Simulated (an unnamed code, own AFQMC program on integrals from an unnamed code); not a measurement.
# RuGe (triplet): quantum Monte Carlo beside coupled cluster, def2-SVP, part 2 of 2

unnamed code, Gaussian basis, and an in-house AFQMC program on its integrals; all values are calculated; def2-SVP, frozen cores. Earlier steps stand in the parts before.

## Step 12: Phaseless AFQMC, CISD trial on UHF

It reads the integrals that the CCSD(T) run on this determinant wrote.

On the command line:

```bash
$ afqmc ham --method phaseless --trial cisd --walkers 4000 --populations 20 --least-time 60 --time-step 0.005 --steps-per-block 50 --equilibration-blocks 40 --max-blocks 4000 --target-error 0.00021 --factor-cut 1e-05 --start spin_pure --seed 146 --release-times 0.24,0.6,1.2,2,3,4.2 --release-step 0.04 --release-every 3 --taylor-order 6
```

Output:

```text
orbitals 45  electrons 7 5  factors 391 of 648
reference energy -2169.17251705 Eh
CCSD correlation -0.25275720 Eh in 23 cycles, weight of the determinant in the CISD state 0.5444
energy of the start -2169.300522 Eh
 block  time / (1/Eh)  mean weight  energy / Eh
     1     0.250  1.0005  -2169.356734
     2     0.500  1.0007  -2169.385945
     3     0.750  1.0005  -2169.404016
     4     1.000  1.0002  -2169.416451
     5     1.250  1.0003  -2169.424162
     6     1.500  1.0002  -2169.430184
     7     1.750  1.0002  -2169.434038
     8     2.000  0.9999  -2169.438941
     9     2.250  1.0002  -2169.442077
    10     2.500  1.0002  -2169.443690
    13     3.250  1.0003  -2169.444831
    16     4.000  0.9999  -2169.444400
    19     4.750  1.0000  -2169.448741
    22     5.500  1.0000  -2169.447881
    25     6.250  1.0002  -2169.449264
    28     7.000  0.9997  -2169.447477
    31     7.750  0.9999  -2169.449326
    34     8.500  0.9996  -2169.446882
    37     9.250  1.0004  -2169.448971
    40    10.000  1.0004  -2169.450389
    43    10.750  0.9999  -2169.445581
    46    11.500  0.9999  -2169.447006
    49    12.250  1.0002  -2169.448904
    52    13.000  0.9998  -2169.446463
    55    13.750  1.0000  -2169.446754
    58    14.500  1.0000  -2169.449079
    61    15.250  1.0003  -2169.446087
    64    16.000  1.0000  -2169.449095
    67    16.750  1.0002  -2169.444885
    70    17.500  0.9997  -2169.444856
    73    18.250  0.9998  -2169.445704
    76    19.000  1.0003  -2169.444558
    79    19.750  1.0002  -2169.445531
    82    20.500  1.0002  -2169.448040
    85    21.250  1.0001  -2169.443408
    88    22.000  1.0000  -2169.443860
    91    22.750  0.9999  -2169.443684
    94    23.500  1.0001  -2169.443899
    97    24.250  1.0000  -2169.439940
   100    25.000  1.0000  -2169.447939
   103    25.750  0.9998  -2169.446015
   106    26.500  1.0001  -2169.444498
   109    27.250  0.9999  -2169.448404
   112    28.000  1.0004  -2169.448105
   115    28.750  0.9995  -2169.445493
   118    29.500  1.0002  -2169.444785
   121    30.250  0.9995  -2169.440818
   124    31.000  1.0001  -2169.441744
   127    31.750  1.0001  -2169.445724
   130    32.500  1.0001  -2169.439492
   133    33.250  0.9993  -2169.441302
   136    34.000  0.9999  -2169.442781
   139    34.750  1.0000  -2169.442249
   142    35.500  1.0001  -2169.441996
   145    36.250  1.0003  -2169.443964
   148    37.000  0.9999  -2169.441524
   151    37.750  1.0001  -2169.444879
   154    38.500  1.0004  -2169.445046
error from the spread of 20 populations
released: time / (1/Eh)  energy / Eh  error  mean overlap
  0.24  -2169.446229  0.000355  0.9988
  0.60  -2169.446690  0.000417  1.0018
  1.20  -2169.447975  0.000500  1.0024
  2.00  -2169.449914  0.000586  0.9966
  3.00  -2169.450198  0.001042  0.9873
  4.20  -2169.448119  0.001400  0.9960
energy -2169.444790 +/- 0.000403 Eh
```

Energy -59033.6001 ± 0.0110 eV. Caveats: constraint bias not in the error; error above the target.

## Step 13: CCSD(T) on ROHF

in.yaml reads:

```yaml
crystal:
  periodic: [false, false, false]
  atoms:
    - {symbol: Ru, position_ang: [0.000000, 0.000000, 0.000000]}
    - {symbol: Ge, position_ang: [0.000000, 0.000000, 2.274400]}
basis:
  gaussian: {orbitals: def2-SVP}
magnetization: {spin_polarized: false, initial_magnetization: 2}
correlation: {method: ccsd_t, electrons: outside_noble_gas, hamiltonian_folder: ham}
```

On the command line:

```bash
$ dft run in.yaml --threads 1 --pin off --events-out ev --progress --plain --max-ram 16896MiB --backend cuda --devices 0, --max-vram 18GiB
```

Output, shortened:

```text
Functional definition: HF
  name "HF"
  cite "Fock, Z. Phys. 61, 126 (1930) doi:10.1007/BF01340294"
  parent pbe
[...]
648 factors; integrals over basis functions are off by at most 6.3e-4 eV
[...]
mean field -59024.38757006 eV, -2169.1062350330 hartree, gradient 9.8e-6 eV, S^2 2.000000; 29 other end points of the search recorded, 0 dependent functions left out
[...]
determinant -59024.38757006 eV, -2169.1062350330 hartree, with singles and doubles -59032.82023930 eV, -2169.4161299114 hartree
determinant -59024.15415074 eV, -2169.0976570309 hartree, with singles and doubles -59032.59047964 eV, -2169.4076863997 hartree
determinant -59023.76998185 eV, -2169.0835390849 hartree, with singles and doubles -59031.66141653 eV, -2169.3735439602 hartree
determinant -59023.72268688 eV, -2169.0818010266 hartree, with singles and doubles -59031.65879572 eV, -2169.3734476473 hartree
[...]
determinant -59021.73667295 eV, -2169.0088163608 hartree, with singles and doubles -59029.48604247 eV, -2169.2936004382 hartree
determinant -59024.38757006 eV, -2169.1062350330 hartree, with singles and doubles -59032.91030064 eV, -2169.4194396048 hartree
determinant -59024.15415074 eV, -2169.0976570309 hartree, with singles and doubles -59032.63344214 eV, -2169.4092652426 hartree
[...]
unrestricted determinant -59026.19119577 eV, -2169.1725170550 hartree, S^2 4.0234
18 core orbitals not correlated: weight in the atoms' cores, before any rotation towards them, 0.999 or more for the frozen orbitals, at most 0.000 for the correlated occupied ones
reference -59024.38757006 eV, -2169.1062350330 hartree; 7, 5 occupied and 38, 40 virtual orbitals, 648 factors
second order -8.08915880 eV of doubles, -0.05042259 eV of singles
cycle   1  -8.52273001 eV  change    5.6e-7 eV  update   5.2e-6
perturbative correction -0.67297322 eV, -0.0247313095 hartree
Total energy: -59033.58327329 eV, -2169.4441708936 hartree
```

It took 71 s on 1 × NVIDIA H100 80GB HBM3 with 1 thread of AMD EPYC 7R13 (Zen 3), shared host; peak host memory 1.6 GiB.

From the report: correlation -9.1957 eV; T1 0.132; largest double amplitude 0.09.

This run also writes the integrals to the folder ham.

## Step 14: CCSDT(Q) on ROHF

Edit in.yaml of step 13 so:

```diff
@@ -8,2 +8,2 @@
 magnetization: {spin_polarized: false, initial_magnetization: 2}
-correlation: {method: ccsd_t, electrons: outside_noble_gas, hamiltonian_folder: ham}
+correlation: {method: ccsdt_q, electrons: outside_noble_gas}
```

The command is unchanged.

Output, shortened:

```text
Functional definition: HF
  name "HF"
  cite "Fock, Z. Phys. 61, 126 (1930) doi:10.1007/BF01340294"
  parent pbe
[...]
1048 factors; integrals over basis functions are off by at most 1.2e-7 eV
[...]
mean field -59024.38770266 eV, -2169.1062399057 hartree, gradient 2.7e-6 eV, S^2 2.000000; 37 other end points of the search recorded, 0 dependent functions left out
[...]
determinant -59024.38770266 eV, -2169.1062399057 hartree, with singles and doubles -59032.82034845 eV, -2169.4161339226 hartree
determinant -59024.15428585 eV, -2169.0976619962 hartree, with singles and doubles -59032.59058089 eV, -2169.4076901206 hartree
determinant -59023.77010791 eV, -2169.0835437176 hartree, with singles and doubles -59031.66152259 eV, -2169.3735478580 hartree
determinant -59023.72281279 eV, -2169.0818056537 hartree, with singles and doubles -59031.65889950 eV, -2169.3734514613 hartree
[...]
determinant -59021.50702860 eV, -2169.0003770868 hartree, with singles and doubles -59027.95553834 eV, -2169.2373554489 hartree
determinant -59024.38770266 eV, -2169.1062399057 hartree, with singles and doubles -59032.91041094 eV, -2169.4194436583 hartree
determinant -59024.15428585 eV, -2169.0976619962 hartree, with singles and doubles -59032.63354319 eV, -2169.4092689562 hartree
[...]
unrestricted determinant -59026.19131136 eV, -2169.1725213031 hartree, S^2 4.0234
18 core orbitals not correlated: weight in the atoms' cores, before any rotation towards them, 0.999 or more for the frozen orbitals, at most 0.000 for the correlated occupied ones
reference -59024.38770266 eV, -2169.1062399057 hartree; 7, 5 occupied and 38, 40 virtual orbitals, 1048 factors
second order -8.08914662 eV of doubles, -0.05042227 eV of singles
cycle   1  -7.20122466 eV  change    9.4e-1 eV  update   2.9e-1
[...]
cycle  41  -9.20414766 eV  change    5.2e-7 eV  update   3.3e-7
perturbative correction -0.08796210 eV, -0.0032325476 hartree
Total energy: -59033.67981241 eV, -2169.4477186409 hartree
```

It took 87 s on 1 × NVIDIA H100 80GB HBM3 with 1 thread of AMD EPYC 7R13 (Zen 3), shared host; peak host memory 1.6 GiB.

From the report: correlation -9.2921 eV; T1 0.131; largest double amplitude 0.14.

## Step 15: AFQMC on the ladder

On the UHF determinant, counted from CCSDT(Q) (a yardstick, not exact):

```
                                                level  energy (eV)  from CCSDT(Q) (kcal/mol)  statistical error (kcal/mol)
                                                   HF  -59026.1912                   +174.04                                       
                                                  MP2  -59031.6232                    +48.78                                       
                                                 CCSD  -59033.0691                    +15.44                                       
                                              CCSD(T)  -59033.5308                     +4.79                                       
                                             CCSDT(Q)  -59033.7385                      0.00                                       
Phaseless AFQMC, CISD trial, step 0.005, 4000 walkers  -59033.6001                     +3.19                          0.25
```

The functionals' totals stand on their own zeros and serve differences with other points: PBE -59083.594 eV; r2SCAN -59092.075 eV; PBE0 -59083.492 eV; B3LYP -59093.233 eV; wB97M-V -59085.022 eV; B2PLYP -59073.991 eV.

## Step 16: Outcome

The summary covers parts 1 to 2.

| quantity | value |
| --- | --- |
| CCSD(T) on UHF from CCSDT(Q) | +4.79 kcal/mol |
| Phaseless AFQMC, CISD trial on UHF from CCSDT(Q) | +3.19 ± 0.25 kcal/mol |

On UHF the phaseless walk with the CISD trial lies +3.19 kcal/mol from CCSDT(Q), 13 times its error bar. Error bars are statistical and leave out the constraint, the time step and what remains of the start. Ru carries a core potential, and spin-orbit coupling is left out.
